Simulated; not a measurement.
# YAu: tests of the settings

Aim, for YAu: test the mixing preconditioner, then see how the SCF method moves the results.

Computed with an electronic-structure code (DFT PBE, scalar-relativistic, plane waves, PAW, unless a step's input says otherwise).

1 further run of the same task is left out (for a broken database entry).

## Step 1: The system as given

Symmetry: Pm-3m, No. 221, cubic system. The conventional cell has a = 3.559 Å, b = 3.559 Å, c = 3.559 Å, α = 90.00°, β = 90.00°, γ = 90.00°. Y (site symmetry m-3m) is surrounded by 8 Au at 3.08 Å. Au (site symmetry m-3m) has 8 Y at 3.08 Å as nearest neighbours.

Coordinates:

```
CELL_PARAMETERS angstrom
3.55900 0.00000 0.00000
0.00000 3.55900 0.00000
0.00000 0.00000 3.55900
ATOMIC_POSITIONS crystal
Y 0.50000 0.50000 0.50000
Au 0.00000 0.00000 0.00000
```

The structure comes from the Crystallography Open Database; it is used as listed.

## Step 2: The base input

input.yaml

```yaml
crystal:
  lattice:
    - [3.559, 0.0, 0.0]
    - [0.0, 3.559, 0.0]
    - [0.0, 0.0, 3.559]
  atoms:
    - { symbol: "Y", position: [0.5, 0.5, 0.5] }
    - { symbol: Au, position: [0.0, 0.0, 0.0] }
basis:
  ecutwfc: 420
kpoints:
  mp_grid: { grid: [12, 12, 12] }
hamiltonian:
  xc: pbe
scf:
  occupations: { method: gaussian, width: 0.1 }
output:
  forces: true
  stress: true
  eigenvalues: true
  populations: true
```

It was run beforehand and gave: -8499.8681 eV/atom at zero smearing, pressure 3.59 GPa, largest force 0.000 eV/Å, no gap on the mesh, in 6 SCF cycles and 2 s.

## Step 3: Mixing preconditioner: none

Changes to input.yaml since step 2:

```diff
@@ -16,2 +16,6 @@
   occupations: { method: gaussian, width: 0.1 }
+  mixing: { preconditioner: none }
+  max_iter: 120
+  lower_state_search: "off"
+  initial_density: { chi_scale: 0, normalization: atom }
 output:
@@ -20,2 +24 @@
   eigenvalues: true
-  populations: true
```

What it wrote, shortened:

```text
Warning: RAYON_NUM_THREADS=2 ignored (pool sized by the plan → 2); use --threads N
[...]
Pseudopotentials: kind: paw
Pseudopotential: Y, paw, valence charge 11, recommended cutoff 420 eV (normal), Y.paw
Pseudopotential: Au, paw, valence charge 19, recommended cutoff 420 eV (normal), Au.paw
Functional definition: PBE
[...]
Crystal: 2 atoms, lattice volume = 45.080 Å³
Basis set: ecut = 420 eV, 895 PW (Γ), exchange–correlation on 48×48×48 points (8 copies of the dense FFT grid, shifted against one another)
Bands: 19, of which v1, the nominal top of the filled ones, is band 15 counted from 1 (14 counted from 0)
Symmetry: 48 space group operations
Space group: Pm-3m (ITA 221), of the structure as read, at distance tolerance 3.6e-5 Å
k-points: 84 of 1728
[...]
SCF iter   1: F=—  HF=-17000.595536 eV  |F-HF|=—  |Δ(HF+E_count)|=         —  Δρ=8.12e-2  dr2=3.95e0  ethr=3.10e-3  ⟨swp⟩=4.3  Hψ=6326  notcnv=0
[...]
SCF iter   8: F=-16999.737653 eV  HF=-16999.737653 eV  |F-HF|=2.61e-8  |Δ(HF+E_count)|=   1.92e-7  Δρ=5.93e-6  dr2=3.09e-8  ethr=3.33e-10  ⟨swp⟩=6.5  Hψ=6924  notcnv=0
[...]
SCF converged after 8 iterations
Free energy (F): -16999.737653 eV
[...]
E sigma→0 (E₀):  -16999.736163 eV
Entropy (-TS):   -0.002980 eV (-1.490 meV/atom)
Fermi energy:    15.233500 eV
[...]
--- Forces (eV/Å), atoms counted from 1 ---
  atom   1  Y      0.00000000    -0.00000000    -0.00000000
  atom   2  Au    -0.00000000     0.00000000    -0.00000000
[...]
--- Stress (GPa, compression-positive) ---
        3.591045      -0.000000       0.000000
       -0.000000       3.591045       0.000000
        0.000000       0.000000       3.591045
  P = ⅓ Tr σ = 3.5910 GPa (35.910 kbar)
--- Band table (eV; the first three rows and the last of 84) ---
  k-point 0: bands = ["-90.9497", "-42.3514", "-42.3514", "-42.3514", "-27.8244", "-7.6804", "-7.6804", "-7.6804", "7.6268", "9.5015", "9.5015", "10.7414", "10.7414", "10.7414", "16.1032", "16.1032", "19.6621", "19.6621", "19.6621"]
[...]
```

Wall time 1.9 s (2 threads of an Arm CPU, shared host); peak memory 0.34 GiB.

This run gives -8499.8681 eV/atom at zero smearing, pressure 3.59 GPa and no gap on the mesh.

## Step 4: Mixing preconditioner set to ldos

Changes to input.yaml since step 3:

```diff
@@ -16,3 +16,3 @@
   occupations: { method: gaussian, width: 0.1 }
-  mixing: { preconditioner: none }
+  mixing: { preconditioner: ldos }
   max_iter: 120
```

What it wrote, shortened:

```text
Warning: RAYON_NUM_THREADS=2 ignored (pool sized by the plan → 2); use --threads N
[...]
[... 4 set-up lines as earlier in the session ...]
[...]
Crystal: 2 atoms, lattice volume = 45.080 Å³
Basis set: ecut = 420 eV, 895 PW (Γ), exchange–correlation on 48×48×48 points (8 copies of the dense FFT grid, shifted against one another)
Bands: 19, of which v1, the nominal top of the filled ones, is band 15 counted from 1 (14 counted from 0)
[... 2 set-up lines as earlier in the session ...]
k-points: 84 of 1728
[...]
SCF iter   1: F=—  HF=-17000.595536 eV  |F-HF|=—  |Δ(HF+E_count)|=         —  Δρ=8.12e-2  dr2=3.95e0  ethr=3.10e-3  ⟨swp⟩=4.3  Hψ=6326  notcnv=0
[...]
SCF iter   8: F=-16999.737653 eV  HF=-16999.737653 eV  |F-HF|=2.35e-9  |Δ(HF+E_count)|=   4.69e-8  Δρ=1.90e-6  dr2=2.96e-9  ethr=3.33e-10  ⟨swp⟩=4.7  Hψ=5266  notcnv=0
[...]
SCF converged after 8 iterations
Free energy (F): -16999.737653 eV
[...]
E sigma→0 (E₀):  -16999.736162 eV
Entropy (-TS):   -0.002981 eV (-1.490 meV/atom)
Fermi energy:    15.233486 eV
[...]
--- Forces (eV/Å), atoms counted from 1 ---
  atom   1  Y      0.00000000    -0.00000000    -0.00000000
  atom   2  Au     0.00000000     0.00000000     0.00000000
[...]
--- Stress (GPa, compression-positive) ---
        3.590503      -0.000000       0.000000
        0.000000       3.590503       0.000000
        0.000000       0.000000       3.590503
  P = ⅓ Tr σ = 3.5905 GPa (35.905 kbar)
--- Band table (eV; the first three rows and the last of 84) ---
  k-point 0: bands = ["-90.9496", "-42.3513", "-42.3513", "-42.3513", "-27.8245", "-7.6805", "-7.6805", "-7.6805", "7.6268", "9.5016", "9.5016", "10.7415", "10.7415", "10.7415", "16.1032", "16.1032", "19.6621", "19.6621", "19.6621"]
[...]
```

Wall time 1.9 s (2 threads of an Arm CPU, shared host); peak memory 0.34 GiB.

Read-out: -8499.8681 eV/atom at zero smearing, pressure 3.59 GPa and no gap on the mesh.

## Step 5: Mixing preconditioner set to local-kerker

Changes to input.yaml since step 4:

```diff
@@ -16,3 +16,3 @@
   occupations: { method: gaussian, width: 0.1 }
-  mixing: { preconditioner: ldos }
+  mixing: { preconditioner: local_kerker }
   max_iter: 120
```

What it wrote, shortened:

```text
Warning: RAYON_NUM_THREADS=2 ignored (pool sized by the plan → 2); use --threads N
[...]
[... 4 set-up lines as earlier in the session ...]
[...]
Crystal: 2 atoms, lattice volume = 45.080 Å³
Basis set: ecut = 420 eV, 895 PW (Γ), exchange–correlation on 48×48×48 points (8 copies of the dense FFT grid, shifted against one another)
Bands: 19, of which v1, the nominal top of the filled ones, is band 15 counted from 1 (14 counted from 0)
[... 2 set-up lines as earlier in the session ...]
k-points: 84 of 1728
[...]
SCF iter   1: F=—  HF=-17000.595536 eV  |F-HF|=—  |Δ(HF+E_count)|=         —  Δρ=8.12e-2  dr2=3.95e0  ethr=3.10e-3  ⟨swp⟩=4.3  Hψ=6326  notcnv=0
[...]
SCF iter   7: F=-16999.737653 eV  HF=-16999.737653 eV  |F-HF|=3.39e-8  |Δ(HF+E_count)|=   6.60e-7  Δρ=7.41e-6  dr2=4.65e-8  ethr=3.33e-10  ⟨swp⟩=3.7  Hψ=6773  notcnv=0
[...]
SCF converged after 7 iterations
Free energy (F): -16999.737653 eV
[...]
E sigma→0 (E₀):  -16999.736162 eV
Entropy (-TS):   -0.002981 eV (-1.490 meV/atom)
Fermi energy:    15.233495 eV
[...]
--- Forces (eV/Å), atoms counted from 1 ---
  atom   1  Y      0.00000000    -0.00000000     0.00000000
  atom   2  Au    -0.00000000     0.00000000     0.00000000
[...]
--- Stress (GPa, compression-positive) ---
        3.589435       0.000000       0.000000
        0.000000       3.589435       0.000000
        0.000000       0.000000       3.589435
  P = ⅓ Tr σ = 3.5894 GPa (35.894 kbar)
--- Band table (eV; the first three rows and the last of 84) ---
  k-point 0: bands = ["-90.9493", "-42.3510", "-42.3510", "-42.3510", "-27.8246", "-7.6806", "-7.6806", "-7.6806", "7.6268", "9.5018", "9.5018", "10.7417", "10.7417", "10.7417", "16.1032", "16.1032", "19.6620", "19.6620", "19.6620"]
[...]
```

Wall time 1.8 s (2 threads of an Arm CPU, shared host); peak memory 0.34 GiB.

Read-out: -8499.8681 eV/atom at zero smearing, pressure 3.59 GPa and no gap on the mesh.

## Step 6: Mixing preconditioner: resta

Changes to input.yaml since step 5:

```diff
@@ -16,3 +16,3 @@
   occupations: { method: gaussian, width: 0.1 }
-  mixing: { preconditioner: local_kerker }
+  mixing: { preconditioner: resta, eps_inf: 10 }
   max_iter: 120
```

What it wrote, shortened:

```text
Warning: RAYON_NUM_THREADS=2 ignored (pool sized by the plan → 2); use --threads N
[...]
[... 4 set-up lines as earlier in the session ...]
[...]
Crystal: 2 atoms, lattice volume = 45.080 Å³
Basis set: ecut = 420 eV, 895 PW (Γ), exchange–correlation on 48×48×48 points (8 copies of the dense FFT grid, shifted against one another)
Bands: 19, of which v1, the nominal top of the filled ones, is band 15 counted from 1 (14 counted from 0)
[... 2 set-up lines as earlier in the session ...]
k-points: 84 of 1728
[...]
SCF iter   1: F=—  HF=-17000.595536 eV  |F-HF|=—  |Δ(HF+E_count)|=         —  Δρ=8.12e-2  dr2=3.95e0  ethr=3.10e-3  ⟨swp⟩=4.3  Hψ=6326  notcnv=0
[...]
SCF iter   7: F=-16999.737653 eV  HF=-16999.737653 eV  |F-HF|=3.85e-8  |Δ(HF+E_count)|=   4.04e-7  Δρ=1.12e-5  dr2=7.22e-8  ethr=3.33e-10  ⟨swp⟩=6.0  Hψ=6731  notcnv=0
[...]
SCF converged after 7 iterations
Free energy (F): -16999.737653 eV
[...]
E sigma→0 (E₀):  -16999.736162 eV
Entropy (-TS):   -0.002980 eV (-1.490 meV/atom)
Fermi energy:    15.233456 eV
[...]
--- Forces (eV/Å), atoms counted from 1 ---
  atom   1  Y      0.00000000    -0.00000000    -0.00000000
  atom   2  Au    -0.00000000    -0.00000000     0.00000000
[...]
--- Stress (GPa, compression-positive) ---
        3.591109       0.000000       0.000000
        0.000000       3.591109       0.000000
        0.000000       0.000000       3.591109
  P = ⅓ Tr σ = 3.5911 GPa (35.911 kbar)
--- Band table (eV; the first three rows and the last of 84) ---
  k-point 0: bands = ["-90.9499", "-42.3516", "-42.3516", "-42.3516", "-27.8245", "-7.6805", "-7.6805", "-7.6805", "7.6267", "9.5015", "9.5015", "10.7413", "10.7413", "10.7413", "16.1031", "16.1031", "19.6621", "19.6621", "19.6621"]
[...]
```

It took 1.8 s on 2 threads of an Arm CPU, shared host; peak memory 0.34 GiB.

Read-out: -8499.8681 eV/atom at zero smearing, pressure 3.59 GPa and no gap on the mesh.

## Step 7: The sweep of the mixing preconditioner side by side

All start from plain superposed atomic densities.

| mixing preconditioner | converged | SCF cycles | energy above the lowest (meV/atom) | CPU time |
| --- | --- | --- | --- | --- |
| none | yes | 8 | 0.00 | 3.7 s |
| ldos | yes | 8 | 0.00 | 3.6 s |
| local-kerker | yes | 7 | 0.00 | 3.4 s |
| resta | yes | 7 | 0.00 | 3.4 s |

Times: CPU seconds on a shared machine, a rough guide.

Residual dr2 (eV) at cycles 1, 3, 5 and 9:

| mixing preconditioner | 1 | 3 | 5 | 9 |
| --- | --- | --- | --- | --- |
| none | 4.0e+00 | 6.1e-02 | 3.0e-04 | done |
| ldos | 4.0e+00 | 1.5e-02 | 5.6e-05 | done |
| local-kerker | 4.0e+00 | 3.4e-02 | 7.1e-05 | done |
| resta | 4.0e+00 | 5.4e-02 | 5.4e-05 | done |

## Step 8: SCF method: broyden

Changes to input.yaml since step 6:

```diff
@@ -16,3 +16,3 @@
   occupations: { method: gaussian, width: 0.1 }
-  mixing: { preconditioner: resta, eps_inf: 10 }
+  mixing: { algorithm: broyden }
   max_iter: 120
```

What it wrote, shortened:

```text
Warning: RAYON_NUM_THREADS=2 ignored (pool sized by the plan → 2); use --threads N
[...]
[... 4 set-up lines as earlier in the session ...]
[...]
Crystal: 2 atoms, lattice volume = 45.080 Å³
Basis set: ecut = 420 eV, 895 PW (Γ), exchange–correlation on 48×48×48 points (8 copies of the dense FFT grid, shifted against one another)
Bands: 19, of which v1, the nominal top of the filled ones, is band 15 counted from 1 (14 counted from 0)
[... 2 set-up lines as earlier in the session ...]
k-points: 84 of 1728
[...]
SCF iter   1: F=—  HF=-17000.595509 eV  |F-HF|=—  |Δ(HF+E_count)|=         —  Δρ=8.12e-2  dr2=3.95e0  ethr=3.10e-3  ⟨swp⟩=4.3  Hψ=6326  notcnv=0
[...]
SCF converged after 10 iterations
Stability not checked: this state was not tested for a lower state beside it, because the mixer in use, unlike msr1, does not test its closes by its own steps (another_mixer; see scf.mixing.algorithm and scf.lower_state_search)
Free energy (F): -16999.737653 eV
[...]
E sigma→0 (E₀):  -16999.736162 eV
Entropy (-TS):   -0.002981 eV (-1.490 meV/atom)
Fermi energy:    15.233491 eV
[...]
--- Forces (eV/Å), atoms counted from 1 ---
  atom   1  Y      0.00000000     0.00000000    -0.00000000
  atom   2  Au    -0.00000000     0.00000000     0.00000000
[...]
--- Stress (GPa, compression-positive) ---
        3.590341      -0.000000       0.000000
       -0.000000       3.590341       0.000000
        0.000000       0.000000       3.590341
  P = ⅓ Tr σ = 3.5903 GPa (35.903 kbar)
--- Band table (eV; the first three rows and the last of 84) ---
  k-point 0: bands = ["-90.9495", "-42.3512", "-42.3512", "-42.3512", "-27.8245", "-7.6805", "-7.6805", "-7.6805", "7.6268", "9.5016", "9.5016", "10.7415", "10.7415", "10.7415", "16.1032", "16.1032", "19.6621", "19.6621", "19.6621"]
[...]
```

Wall time 2.1 s (2 threads of an Arm CPU, shared host); peak memory 0.34 GiB.

This run gives -8499.8681 eV/atom at zero smearing, pressure 3.59 GPa and no gap on the mesh.

## Step 9: SCF method: msr1

Changes to input.yaml since step 8:

```diff
@@ -16,3 +16,3 @@
   occupations: { method: gaussian, width: 0.1 }
-  mixing: { algorithm: broyden }
+  mixing: { algorithm: msr1 }
   max_iter: 120
```

What it wrote, shortened:

```text
Warning: RAYON_NUM_THREADS=2 ignored (pool sized by the plan → 2); use --threads N
[...]
[... 4 set-up lines as earlier in the session ...]
[...]
Crystal: 2 atoms, lattice volume = 45.080 Å³
Basis set: ecut = 420 eV, 895 PW (Γ), exchange–correlation on 48×48×48 points (8 copies of the dense FFT grid, shifted against one another)
Bands: 19, of which v1, the nominal top of the filled ones, is band 15 counted from 1 (14 counted from 0)
[... 2 set-up lines as earlier in the session ...]
k-points: 84 of 1728
[...]
SCF iter   1: F=—  HF=-17000.595536 eV  |F-HF|=—  |Δ(HF+E_count)|=         —  Δρ=8.12e-2  dr2=3.95e0  ethr=3.10e-3  ⟨swp⟩=4.3  Hψ=6326  notcnv=0
[...]
SCF iter   8: F=-16999.737653 eV  HF=-16999.737653 eV  |F-HF|=9.35e-10  |Δ(HF+E_count)|=   6.71e-9  Δρ=2.93e-6  dr2=4.84e-9  ethr=3.33e-10  ⟨swp⟩=4.8  Hψ=5373  notcnv=0
[...]
SCF converged after 8 iterations
Free energy (F): -16999.737653 eV
[...]
E sigma→0 (E₀):  -16999.736162 eV
Entropy (-TS):   -0.002981 eV (-1.490 meV/atom)
Fermi energy:    15.233480 eV
[...]
--- Forces (eV/Å), atoms counted from 1 ---
  atom   1  Y      0.00000000     0.00000000     0.00000000
  atom   2  Au    -0.00000000     0.00000000     0.00000000
[...]
--- Stress (GPa, compression-positive) ---
        3.590527       0.000000       0.000000
       -0.000000       3.590527       0.000000
        0.000000       0.000000       3.590527
  P = ⅓ Tr σ = 3.5905 GPa (35.905 kbar)
--- Band table (eV; the first three rows and the last of 84) ---
  k-point 0: bands = ["-90.9496", "-42.3513", "-42.3513", "-42.3513", "-27.8245", "-7.6805", "-7.6805", "-7.6805", "7.6268", "9.5016", "9.5016", "10.7415", "10.7415", "10.7415", "16.1032", "16.1032", "19.6621", "19.6621", "19.6621"]
[...]
```

Run time: 1.9 s. Hardware: 2 threads of an Arm CPU, shared host; peak memory 0.34 GiB.

Result: -8499.8681 eV/atom at zero smearing, pressure 3.59 GPa and no gap on the mesh.

## Step 10: SCF method set to direct-min

Changes to input.yaml since step 9:

```diff
@@ -16,6 +16,3 @@
   occupations: { method: gaussian, width: 0.1 }
-  mixing: { algorithm: msr1 }
-  max_iter: 120
-  lower_state_search: "off"
-  initial_density: { chi_scale: 0, normalization: atom }
+  algorithm: direct_min
 output:
```

What it wrote, shortened:

```text
Warning: RAYON_NUM_THREADS=2 ignored (pool sized by the plan → 2); use --threads N
[...]
[... 4 set-up lines as earlier in the session ...]
[...]
Crystal: 2 atoms, lattice volume = 45.080 Å³
Basis set: ecut = 420 eV, 895 PW (Γ), exchange–correlation on 48×48×48 points (8 copies of the dense FFT grid, shifted against one another)
Bands: 19, of which v1, the nominal top of the filled ones, is band 15 counted from 1 (14 counted from 0)
[... 2 set-up lines as earlier in the session ...]
k-points: 84 of 1728
[...]
SCF iter   1: F=—  HF=-16999.737638 eV  |F-HF|=—  |Δ(HF+E_count)|=         —  Δρ=1.74e-3  dr2=1.47e-3  ethr=1.77e-3  ⟨swp⟩=5.3  Hψ=6069  notcnv=0
[...]
SCF converged after 4 iterations
Stability not checked: this state was not tested for a lower state beside it, because a direct minimisation reached the state, and no test of it is asked (direct_minimisation; see scf.lower_state_search)
Free energy (F): -16999.737653 eV
[...]
E sigma→0 (E₀):  -16999.736162 eV
Entropy (-TS):   -0.002980 eV (-1.490 meV/atom)
Fermi energy:    15.233492 eV
[...]
--- Forces (eV/Å), atoms counted from 1 ---
  atom   1  Y      0.00000000     0.00000000     0.00000000
  atom   2  Au    -0.00000000     0.00000000    -0.00000000
[...]
--- Stress (GPa, compression-positive) ---
        3.590465       0.000000       0.000000
        0.000000       3.590465       0.000000
        0.000000       0.000000       3.590465
  P = ⅓ Tr σ = 3.5905 GPa (35.905 kbar)
--- Band table (eV; the first three rows and the last of 84) ---
  k-point 0: bands = ["-90.9496", "-42.3513", "-42.3513", "-42.3513", "-27.8245", "-7.6805", "-7.6805", "-7.6805", "7.6268", "9.5016", "9.5016", "10.7415", "10.7415", "10.7415", "16.1032", "16.1032", "19.6621", "19.6621", "19.6621"]
[...]
```

Wall time 4.4 s (2 threads of an Arm CPU, shared host); peak memory 0.44 GiB.

Read-out: -8499.8681 eV/atom at zero smearing, pressure 3.59 GPa and no gap on the mesh.

## Step 11: SCF method: davidson

Changes to input.yaml since step 10:

```diff
@@ -16,3 +16,3 @@
   occupations: { method: gaussian, width: 0.1 }
-  algorithm: direct_min
+  eigensolver: { kind: davidson }
 output:
```

What it wrote, shortened:

```text
Warning: RAYON_NUM_THREADS=2 ignored (pool sized by the plan → 2); use --threads N
[...]
[... 4 set-up lines as earlier in the session ...]
[...]
Crystal: 2 atoms, lattice volume = 45.080 Å³
Basis set: ecut = 420 eV, 895 PW (Γ), exchange–correlation on 48×48×48 points (8 copies of the dense FFT grid, shifted against one another)
Bands: 19, of which v1, the nominal top of the filled ones, is band 15 counted from 1 (14 counted from 0)
[... 2 set-up lines as earlier in the session ...]
k-points: 84 of 1728
[...]
SCF iter   1: F=—  HF=-16999.737667 eV  |F-HF|=—  |Δ(HF+E_count)|=         —  Δρ=1.74e-3  dr2=1.47e-3  ethr=1.77e-3  ⟨swp⟩=5.3  Hψ=6069  notcnv=0
[...]
SCF converged after 6 iterations
Free energy (F): -16999.737653 eV
[...]
E sigma→0 (E₀):  -16999.736162 eV
Entropy (-TS):   -0.002981 eV (-1.490 meV/atom)
Fermi energy:    15.233482 eV
[...]
--- Forces (eV/Å), atoms counted from 1 ---
  atom   1  Y      0.00000000    -0.00000000    -0.00000000
  atom   2  Au    -0.00000000    -0.00000000    -0.00000000
[...]
--- Stress (GPa, compression-positive) ---
        3.590315       0.000000       0.000000
        0.000000       3.590315       0.000000
        0.000000       0.000000       3.590315
  P = ⅓ Tr σ = 3.5903 GPa (35.903 kbar)
--- Band table (eV; the first three rows and the last of 84) ---
  k-point 0: bands = ["-90.9495", "-42.3512", "-42.3512", "-42.3512", "-27.8246", "-7.6806", "-7.6806", "-7.6806", "7.6268", "9.5016", "9.5016", "10.7416", "10.7416", "10.7416", "16.1032", "16.1032", "19.6620", "19.6620", "19.6620"]
[...]
```

Run time: 2.2 s. Hardware: 2 threads of an Arm CPU, shared host; peak memory 0.33 GiB.

Result: -8499.8681 eV/atom at zero smearing, pressure 3.59 GPa and no gap on the mesh.

## Step 12: The sweep of the SCF method side by side

Broyden and MSR1 are mixers and start from plain atomic densities here; direct minimisation and the Davidson eigensolver start from the program's default start, so the two pairs are not like for like.

```
SCF method  converged  SCF cycles  energy above the lowest (meV/atom)  CPU time
   broyden        yes          10                                0.00       4 s
      msr1        yes           8                                0.00     3.5 s
direct-min        yes           4                                0.00     8.6 s
  davidson        yes           6                                0.00     4.3 s
```

The times were taken beside other jobs on the same host; read them as orders of magnitude.

Residual dr2 (eV) at cycles 1, 3, 5 and 9:

```csv
SCF method,1,3,5,9
broyden,4.0e+00,5.3e-02,3.8e-03,1.5e-07
msr1,4.0e+00,4.9e-02,3.0e-04,done
direct-min,1.5e-03,6.3e-06,done,done
davidson,1.5e-03,5.0e-05,2.8e-08,done
```

## Step 13: What came out

```
                            quantity                          value
fewest cycles, mixing preconditioner  7 with local-kerker and resta
           fewest cycles, SCF method              4 with direct-min
```

Cycles by mixing preconditioner: 7 for local-kerker and resta, up to 8 for none and ldos. A difference of one cycle can be an accident of the threshold. All converged runs end on the same energy: here the setting changes the path, not the answer. For the SCF method, the fewest cycles, 4, come with direct-min; the most, 10, with broyden. Cycles differ in cost: the least time, 3.5 s, goes to msr1, and the two pairs had different starts. The runs treat Au without spin-orbit coupling.
